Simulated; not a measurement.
# Ta3Ru: a response run at many settings, part 2 of 4

The task, for Ta3Ru: relax the cell, relax to small forces and stress and test how the response depends on the settings, sound and unsound.

DFT LDA, scalar-relativistic, plane waves, PAW.

### 4 Full relaxation

input.yaml reads:

```yaml
crystal:
  lattice:
    - [0.0, 3.1706179709, 3.1706179709]
    - [3.1706179709, 0.0, 3.1706179709]
    - [3.1706179709, 3.1706179709, 0.0]
  atoms:
    - { symbol: Ta, position: [0.25, 0.25, 0.25] }
    - { symbol: Ta, position: [0.75, 0.75, 0.75] }
    - { symbol: Ta, position: [0.5, 0.5, 0.5] }
    - { symbol: Ru, position: [0.0, 0.0, 0.0] }
basis:
  ecutwfc: 420
kpoints:
  mp_grid: { grid: [12, 12, 12] }
hamiltonian:
  xc: lda
scf:
  occupations: { method: gaussian, width: 0.1 }
output:
  forces: true
  stress: true
  eigenvalues: true
relax:
  adjacent_minimum: "off"
  f_tol: 0.005
  max_steps: 80
  cell: { stress_tol: 0.05 }
```

Started as:

```console
$ dft run input.yaml --threads 1 --pin off --max-ram 3072MiB --backend cpu --events-out ev --progress --plain --runs-dir out
```

The program printed:

```text
Warning: RAYON_NUM_THREADS=1 ignored (pool sized by the plan → 1); use --threads N
Engine: dft, x86_64-unknown-linux-gnu
Pseudopotentials: kind: paw
Pseudopotential: Ta, paw, valence charge 13, recommended cutoff 420 eV (normal), Ta.paw
Pseudopotential: Ru, paw, valence charge 16, recommended cutoff 420 eV (normal), Ru.paw
Functional definition: SPW92
  exchange = slater_x
  correlation = pw_c
Crystal: 4 atoms, lattice volume = 63.747 Å³
Basis set: ecut = 420 eV, 1243 PW (Γ)
Bands: 33, of which v1, the nominal top of the filled ones, is band 28 counted from 1 (27 counted from 0)
Symmetry: 48 space group operations
Space group: Fm-3m (ITA 225), of the structure as read, at distance tolerance 4.0e-5 Å
k-points: 72 of 1728
Non-local potential: Ta, projectors of the file, l = 0: 3, l = 1: 2, l = 2: 2, l = 3: 1
Non-local potential: Ru, projectors of the file, l = 0: 3, l = 1: 2, l = 2: 2, l = 3: 1
PAW form: soft (Blöchl's): semilocal exchange-correlation on the pseudo side does not see the compensation charge
PAW frozen core: Ta, regenerated for the run's functional, and the local potential with it (the file was generated under x = pbe(κ = 0.804, μ = 0.2195149727645171), c = pbe(β = 0.06672455060314922))
PAW frozen core: Ru, regenerated for the run's functional, and the local potential with it (the file was generated under x = pbe(κ = 0.804, μ = 0.2195149727645171), c = pbe(β = 0.06672455060314922))
PAW one-centre angular grid: Ta, 590 points (default); XC on 64 Gauss nodes
PAW one-centre angular grid: Ru, 590 points (default); XC on 64 Gauss nodes
Initial density: superposition of atomic densities (neutral atoms: chi_scale 0, normalization atom), corrected by the library's trained network
Initial wavefunctions: pseudopotential atomic-orbital guess
Functional: x = slater, c = lda
SCF iter   1: F=—  HF=-34807.036669 eV  |F-HF|=—  |Δ(HF+E_count)|=         —  Δρ=1.10e-2  dr2=1.26e-1  ethr=1.77e-3  ⟨swp⟩=4.8  Hψ=8522  notcnv=0
preconditioner: auto → Kerker (q_TF=auto, 2.662 Å⁻¹)  [metal: Δε(μ)=0.042 eV  Ē_g=4.650 eV  σ=0.100 eV  W_gap=0.23  n_scr=14 (ndim 8)  ℏωp=22.3 eV  f_vac=0.000  D(μ)=1.48/eV (n_scr^D=14)]
SCF iter   2: F=—  HF=-34807.024905 eV  |F-HF|=—  |Δ(HF+E_count)|=   1.18e-2  Δρ=5.35e-3  dr2=2.90e-2  ethr=2.28e-4  ⟨swp⟩=1.0  Hψ=2953  notcnv=0  defer=3
SCF iter   3: F=—  HF=-34807.020929 eV  |F-HF|=—  |Δ(HF+E_count)|=   3.98e-3  Δρ=8.34e-4  dr2=4.66e-4  ethr=5.27e-5  ⟨swp⟩=2.0  Hψ=2849  notcnv=0  defer=4
SCF iter   4: F=—  HF=-34807.020814 eV  |F-HF|=—  |Δ(HF+E_count)|=   1.15e-4  Δρ=9.63e-5  dr2=5.45e-6  ethr=8.47e-7  ⟨swp⟩=2.0  Hψ=3434  notcnv=0  defer=6
SCF iter   5: F=—  HF=-34807.020814 eV  |F-HF|=—  |Δ(HF+E_count)|=   4.70e-8  Δρ=2.38e-5  dr2=3.75e-7  ethr=9.91e-9  ⟨swp⟩=2.0  Hψ=3930  notcnv=0  defer=6
SCF iter   6: F=-34807.020814 eV  HF=-34807.020814 eV  |F-HF|=5.34e-9  |Δ(HF+E_count)|=   3.26e-8  Δρ=3.44e-6  dr2=7.47e-9  ethr=1.82e-10  ⟨swp⟩=8.7  Hψ=9205  notcnv=0
SCF 1 converged in 6 iterations: F = -34807.020814 eV  dr2 = 7.47e-9
relax step   1: F+E_penalty+E_count = -34807.02081353 eV  Δ(F+E_penalty+E_count) = +0.000e0 eV  max|allowed force component| = 2.197e-17 eV/Å  Δτ_max = 0.0000 Å  P = +0.363 GPa  Ω = 63.747 Å³  (6 SCF iters, dr2 threshold 1.00e-7 eV, accepted)
Crystal: 4 atoms, lattice volume = 64.057 Å³
Initial density: handed on by an earlier stage of this run
Initial wavefunctions: those handed on with the density
iter 1 solved again at ethr=6.31e-6 eV; its pass at ethr=3.10e-3 eV (dr2=3.47e-3 eV) is discarded
SCF iter   1: F=—  HF=-34807.020583 eV  |F-HF|=—  |Δ(HF+E_count)|=         —  Δρ=1.58e-3  dr2=3.55e-3  ethr=6.31e-6  ⟨swp⟩=2.1  Hψ=9364  notcnv=0
preconditioner: auto → Kerker (q_TF=auto, 2.660 Å⁻¹)  [metal: Δε(μ)=0.020 eV  Ē_g=4.651 eV  σ=0.100 eV  W_gap=0.11  n_scr=14 (ndim 8)  ℏωp=22.3 eV  f_vac=0.000  D(μ)=1.47/eV (n_scr^D=14)]
SCF iter   2: F=—  HF=-34807.020310 eV  |F-HF|=—  |Δ(HF+E_count)|=   2.73e-4  Δρ=6.93e-4  dr2=7.50e-4  ethr=6.31e-6  ⟨swp⟩=1.0  Hψ=2377  notcnv=0
SCF iter   3: F=—  HF=-34807.020225 eV  |F-HF|=—  |Δ(HF+E_count)|=   8.43e-5  Δρ=1.07e-4  dr2=1.25e-5  ethr=1.36e-6  ⟨swp⟩=1.3  Hψ=2407  notcnv=0
SCF iter   4: F=—  HF=-34807.020228 eV  |F-HF|=—  |Δ(HF+E_count)|=   3.01e-6  Δρ=1.39e-5  dr2=5.76e-8  ethr=2.27e-8  ⟨swp⟩=2.0  Hψ=4029  notcnv=0
iter 5 did not close the SCF: its close was put off for the readings that it lacked (scf_convergence_deferred on its scf_iter line)
SCF iter   5: F=-34807.020228 eV  HF=-34807.020229 eV  |F-HF|=7.36e-9  |Δ(HF+E_count)|=   2.71e-9  Δρ=3.05e-6  dr2=9.53e-9  ethr=1.05e-10  ⟨swp⟩=2.4  Hψ=4340  notcnv=0
SCF iter   6: F=-34807.020229 eV  HF=-34807.020229 eV  |F-HF|=5.82e-10  |Δ(HF+E_count)|=   1.17e-9  Δρ=7.89e-7  dr2=7.13e-10  ethr=1.73e-11  ⟨swp⟩=2.1  Hψ=6418  notcnv=0
SCF 2 converged in 6 iterations: F = -34807.020229 eV  dr2 = 7.13e-10
relax step   2: F+E_penalty+E_count = -34807.02022850 eV  Δ(F+E_penalty+E_count) = +5.850e-4 eV  max|allowed force component| = 6.939e-17 eV/Å  Δτ_max = 0.0000 Å  P = -0.877 GPa  Ω = 64.057 Å³  energy of the carried Pulay correction = -8.393e-5 eV  (6 SCF iters, dr2 threshold 3.30e-7 eV, rejected (line search))
Crystal: 4 atoms, lattice volume = 63.838 Å³
iter 1 solved again at ethr=3.17e-6 eV; its pass at ethr=3.10e-3 eV (dr2=1.74e-3 eV) is discarded
SCF iter   1: F=—  HF=-34807.021067 eV  |F-HF|=—  |Δ(HF+E_count)|=         —  Δρ=1.11e-3  dr2=1.75e-3  ethr=3.17e-6  ⟨swp⟩=2.1  Hψ=9371  notcnv=0
preconditioner: auto → Kerker (q_TF=auto, 2.661 Å⁻¹)  [metal: Δε(μ)=0.053 eV  Ē_g=4.666 eV  σ=0.100 eV  W_gap=0.28  n_scr=14 (ndim 8)  ℏωp=22.3 eV  f_vac=0.000  D(μ)=1.46/eV (n_scr^D=14)]
SCF iter   2: F=—  HF=-34807.020933 eV  |F-HF|=—  |Δ(HF+E_count)|=   1.34e-4  Δρ=4.89e-4  dr2=3.72e-4  ethr=3.17e-6  ⟨swp⟩=1.0  Hψ=2377  notcnv=0
SCF iter   3: F=—  HF=-34807.020893 eV  |F-HF|=—  |Δ(HF+E_count)|=   3.98e-5  Δρ=7.55e-5  dr2=6.09e-6  ethr=6.76e-7  ⟨swp⟩=1.3  Hψ=2409  notcnv=0
SCF iter   4: F=—  HF=-34807.020891 eV  |F-HF|=—  |Δ(HF+E_count)|=   1.81e-6  Δρ=9.87e-6  dr2=2.72e-8  ethr=1.11e-8  ⟨swp⟩=2.0  Hψ=4032  notcnv=0
SCF iter   5: F=—  HF=-34807.020891 eV  |F-HF|=—  |Δ(HF+E_count)|=   3.82e-7  Δρ=2.27e-6  dr2=4.01e-9  ethr=4.94e-11  ⟨swp⟩=2.1  Hψ=4357  notcnv=0
SCF iter   6: F=—  HF=-34807.020891 eV  |F-HF|=—  |Δ(HF+E_count)|=  4.29e-10  Δρ=7.55e-7  dr2=5.73e-10  ethr=7.29e-12  ⟨swp⟩=1.0  Hψ=2377  notcnv=0
SCF iter   7: F=-34807.020891 eV  HF=-34807.020891 eV  |F-HF|=1.46e-11  |Δ(HF+E_count)|=  8.73e-11  Δρ=1.44e-7  dr2=2.25e-11  ethr=1.00e-12  ⟨swp⟩=3.6  Hψ=9239  notcnv=0
SCF 3 converged in 7 iterations: F = -34807.020891 eV  dr2 = 2.25e-11
relax step   3: F+E_penalty+E_count = -34807.02089065 eV  Δ(F+E_penalty+E_count) = -7.713e-5 eV  max|allowed force component| = 9.946e-17 eV/Å  Δτ_max = 0.0000 Å  P = -0.002 GPa  Ω = 63.838 Å³  energy of the carried Pulay correction = -2.454e-5 eV  (7 SCF iters, accepted)
Initial wavefunctions: pseudopotential atomic-orbital guess (no wavefunctions were taken with the density)
iter 1 solved again at ethr=9.01e-8 eV; its pass at ethr=3.10e-3 eV (dr2=4.96e-5 eV) is discarded
SCF iter   1: F=—  HF=-34807.020917 eV  |F-HF|=—  |Δ(HF+E_count)|=         —  Δρ=2.14e-6  dr2=6.45e-10  ethr=9.01e-8  ⟨swp⟩=3.5  Hψ=15477  notcnv=0
eigensolver tolerance schedule: the retry pair's looser diagonalisation over-reported the residual by 76805.68 of it (diagonalisation noise at an unbounded share of the residual, at the tolerance the schedule requests for it); recorded, not acted on — ethr = c·dr2/N_el stays at c = 1.0e-1
preconditioner: auto → Kerker (q_TF=auto, 2.661 Å⁻¹)  [metal: Δε(μ)=0.048 eV  Ē_g=4.668 eV  σ=0.100 eV  W_gap=0.26  n_scr=14 (ndim 8)  ℏωp=22.3 eV  f_vac=0.000  D(μ)=1.46/eV (n_scr^D=14)]
SCF iter   2: F=—  HF=-34807.020916 eV  |F-HF|=—  |Δ(HF+E_count)|=   1.53e-6  Δρ=9.18e-7  dr2=2.15e-10  ethr=1.17e-12  ⟨swp⟩=3.8  Hψ=5949  notcnv=0
SCF iter   3: F=—  HF=-34807.020916 eV  |F-HF|=—  |Δ(HF+E_count)|=  7.28e-12  Δρ=5.09e-7  dr2=6.46e-11  ethr=1.00e-12  ⟨swp⟩=1.0  Hψ=2376  notcnv=0
iter 4 did not close the SCF: its close was put off for the readings that it lacked (scf_convergence_deferred on its scf_iter line)
SCF iter   4: F=-34807.020916 eV  HF=-34807.020916 eV  |F-HF|=7.28e-12  |Δ(HF+E_count)|=  1.46e-11  Δρ=2.29e-8  dr2=4.51e-13  ethr=1.00e-12  ⟨swp⟩=1.0  Hψ=2376  notcnv=0
iter 5 did not close the SCF: its close was put off for the readings that it lacked (scf_convergence_deferred on its scf_iter line)
SCF iter   5: F=-34807.020916 eV  HF=-34807.020916 eV  |F-HF|=0.00e0  |Δ(HF+E_count)|=  7.28e-12  Δρ=8.87e-9  dr2=7.78e-14  ethr=1.00e-12  ⟨swp⟩=1.0  Hψ=2376  notcnv=0
iter 6 did not close the SCF: its close was put off for the readings that it lacked (scf_convergence_deferred on its scf_iter line)
SCF iter   6: F=-34807.020916 eV  HF=-34807.020916 eV  |F-HF|=0.00e0  |Δ(HF+E_count)|=  7.28e-12  Δρ=4.06e-9  dr2=1.07e-14  ethr=1.00e-12  ⟨swp⟩=1.0  Hψ=2376  notcnv=0
iter 7 did not close the SCF: its close was put off for the readings that it lacked (scf_convergence_deferred on its scf_iter line)
SCF iter   7: F=-34807.020916 eV  HF=-34807.020916 eV  |F-HF|=7.28e-12  |Δ(HF+E_count)|=  1.46e-11  Δρ=2.12e-9  dr2=2.90e-15  ethr=1.00e-12  ⟨swp⟩=1.0  Hψ=2376  notcnv=0
SCF iter   8: F=-34807.020916 eV  HF=-34807.020916 eV  |F-HF|=0.00e0  |Δ(HF+E_count)|=  7.28e-12  Δρ=8.06e-10  dr2=4.22e-16  ethr=1.00e-12  ⟨swp⟩=1.6  Hψ=5165  notcnv=0
SCF 4 converged in 8 iterations: F = -34807.020916 eV  dr2 = 4.22e-16
relax step   4: F+E_penalty+E_count = -34807.02091569 eV  Δ(F+E_penalty+E_count) = -2.504e-5 eV  max|allowed force component| = 1.041e-16 eV/Å  Δτ_max = 0.0000 Å  P = -0.001 GPa  Ω = 63.838 Å³  stress off target by 1.45e-3 GPa  SCF on the basis re-selected at this cell (its energy is not comparable with the rows above)  (8 SCF iters)
basis re-selected at this cell: Δ(F+E_penalty+E_count) = -2.504e-5 eV, ΔP = +0.001 GPa vs the last step (what re-selecting the basis moved, of the pressure what is left beyond the Pulay correction that the steps carried, after the strain that the cell walked since its last selection, with what the two solves' SCF thresholds leave and, on support functions, any second-order correction that the steps lacked; it is no measure of the basis error at this ecutwfc). This SCF's stress stands 1.45e-3 GPa from its target on what of the cell is left free (relax.cell.stress_tol is 5.00e-2 GPa) and its largest allowed force component is 1.04e-16 eV/Å (relax.f_tol is 5.00e-3 eV/Å): within both
SCF converged after 8 iterations
Free energy (F): -34807.020916 eV
Harris-Foulkes:  -34807.020916 eV  (|F-HF|=0.00e0)
Internal energy: -34807.013615 eV  (E = F + TS)
E sigma→0 (E₀):  -34807.017266 eV
Entropy (-TS):   -0.007300 eV (-1.825 meV/atom)
Fermi energy:    20.801002 eV
--- Per-component energies (eV) ---
  E_band       = -332.083568
  E_kinetic    = 1620.320681
  E_local      = -2937.641401  (includes V_loc(G=0)·N_el)
  E_nonlocal   = 411.808223
  E_hartree    = 1004.398709
  E_xc         = -843.103944
  E_vxc        = -855.025978  (∫ρ·V_xc dr)
  E_paw        = -27789.234187  (= ΣΔE_a)
  E_vpaw       = -580.342760  (= ΣTr[D̂ρ^β])
  E_aug_tail   = 0.000249  (compensation charges beyond the density's cutoff)
  E_ewald      = -6274.910339
  E_core_change = 1.348393  (= ΣΔE_core)
  E_smearing   = -0.007300  (= −TS)
  E_closure    = 0.000000  (closes the sum)
  Σ components = -34807.020916   (vs F -34807.020916, Δ=0.00e0)
--- Forces (eV/Å), atoms counted from 1 ---
  atom   1  Ta     0.00000000     0.00000000     0.00000000
  atom   2  Ta    -0.00000000    -0.00000000    -0.00000000
  atom   3  Ta     0.00000000    -0.00000000     0.00000000
  atom   4  Ru     0.00000000    -0.00000000     0.00000000
  max |Σ_I F_I| component: 2.78e-17 eV/Å
--- Stress (GPa, compression-positive) ---
       -0.001449       0.000000       0.000000
        0.000000      -0.001449      -0.000000
        0.000000       0.000000      -0.001449
  P = ⅓ Tr σ = -0.0014 GPa (-0.014 kbar)
--- Band table (eV; the first three rows and the last of 72) ---
  k-point 0: bands = ["-51.8419", "-46.5818", "-46.5213", "-45.8957", "-21.9044", "-21.9044", "-21.9044", "-13.2689", "-13.2689", "-13.2689", "-13.2483", "-13.2483", "-13.2483", "-12.3209", "-12.3209", "-12.3209", "12.4692", "15.7124", "15.7124", "18.0145", "18.0145", "18.0145", "18.9093", "18.9093", "18.9093", "20.5970", "20.5970", "20.5970", "21.8211", "21.8211", "25.4893", "25.4893", "26.0123"]
  k-point 1: bands = ["-51.8419", "-46.5802", "-46.5220", "-45.8968", "-21.9046", "-21.9046", "-21.9043", "-13.3368", "-13.3026", "-13.3026", "-13.2171", "-13.2171", "-13.1689", "-12.3333", "-12.3178", "-12.3178", "12.5951", "15.7934", "15.7934", "17.8150", "17.9765", "17.9765", "18.9267", "18.9276", "18.9276", "20.5450", "20.5450", "20.6836", "21.8381", "21.8381", "25.4252", "25.4252", "25.7195"]
  k-point 2: bands = ["-51.8418", "-46.5757", "-46.5241", "-45.8997", "-21.9050", "-21.9050", "-21.9041", "-13.3857", "-13.3437", "-13.3437", "-13.1829", "-13.1829", "-13.0951", "-12.3607", "-12.3092", "-12.3092", "12.9598", "16.0300", "16.0300", "17.4407", "17.8968", "17.8968", "18.8177", "18.9516", "18.9516", "20.3630", "20.3630", "20.9167", "21.9205", "21.9205", "24.2003", "25.1525", "25.1525"]
  k-point 71: bands = ["-51.8410", "-46.5423", "-46.5423", "-45.9182", "-21.9099", "-21.9045", "-21.9045", "-13.6405", "-13.3550", "-13.3550", "-13.2872", "-12.9629", "-12.9600", "-12.3470", "-12.3470", "-12.2318", "16.0388", "16.0388", "16.0926", "16.4585", "18.0257", "18.5150", "18.7415", "18.7415", "19.7060", "19.8243", "19.9588", "19.9588", "21.2882", "22.3347", "22.3347", "23.1356", "24.9863"]
--- Relaxed structure (3 steps of the walk, 2 accepted, 1 SCFs on fresh bases) ---
  F+E_penalty+E_count = -34807.02091569 eV   max|allowed force component| = 1.041e-16 eV/Å   (the final SCF, on the basis selected at the relaxed cell)
  cell:  # Å, volume = 63.8376 Å³
    - [-5.413832784951564e-35, 3.17211385500505, 3.17211385500505]
    - [3.17211385500505, 1.464919459457482e-34, 3.17211385500505]
    - [3.17211385500505, 3.17211385500505, 1.0509204817847153e-34]
  atoms:
    - { symbol: Ta, position: [0.25, 0.25, 0.25] }
    - { symbol: Ta, position: [0.7500000000000001, 0.7500000000000001, 0.7500000000000001] }
    - { symbol: Ta, position: [0.5, 0.5, 0.5] }
    - { symbol: Ru, position: [-2.6199393373944963e-37, 3.8508164977930444e-36, -1.8141844091014727e-36] }
```

Wall time 85 s (1 thread of Intel Xeon at 2.50GHz (Skylake/Cascade Lake), shared host); peak memory 0.44 GiB.

Relaxation path:

```
step  E - E(step 1) (eV/cell)  largest force component (eV/Å)  pressure (GPa)  volume (Å³)
   1                   0.0000                          0.0000            0.36        63.75
   2                   0.0006                          0.0000           -0.88        64.06
   3                  -0.0001                          0.0000            0.00        63.84
   4                  -0.0001                          0.0000            0.00        63.84
```

Step 1 is the start. Step 4 repeats the geometry before it on a plane-wave basis chosen anew for that cell, so its energy need not be comparable with the rows above. Step 2 was tried and not accepted.

Lengths and angles in the start's conventional setting:

|  | before | after | change |
| --- | --- | --- | --- |
| a (Å) | 6.341 | 6.344 | 0.0 % |
| b (Å) | 6.341 | 6.344 | 0.0 % |
| c (Å) | 6.341 | 6.344 | 0.0 % |
| volume (Å³/atom) | 15.94 | 15.96 | +0.1 % |
| shortest distance (Å) | 2.746 | 2.747 | 0.0 % |
| space group (0.01 Å) | Fm-3m | Fm-3m | same |

The run keeps the 48 symmetry operations of the start, so it could not have lowered the symmetry.

(Part 2 of 4 ends here.)
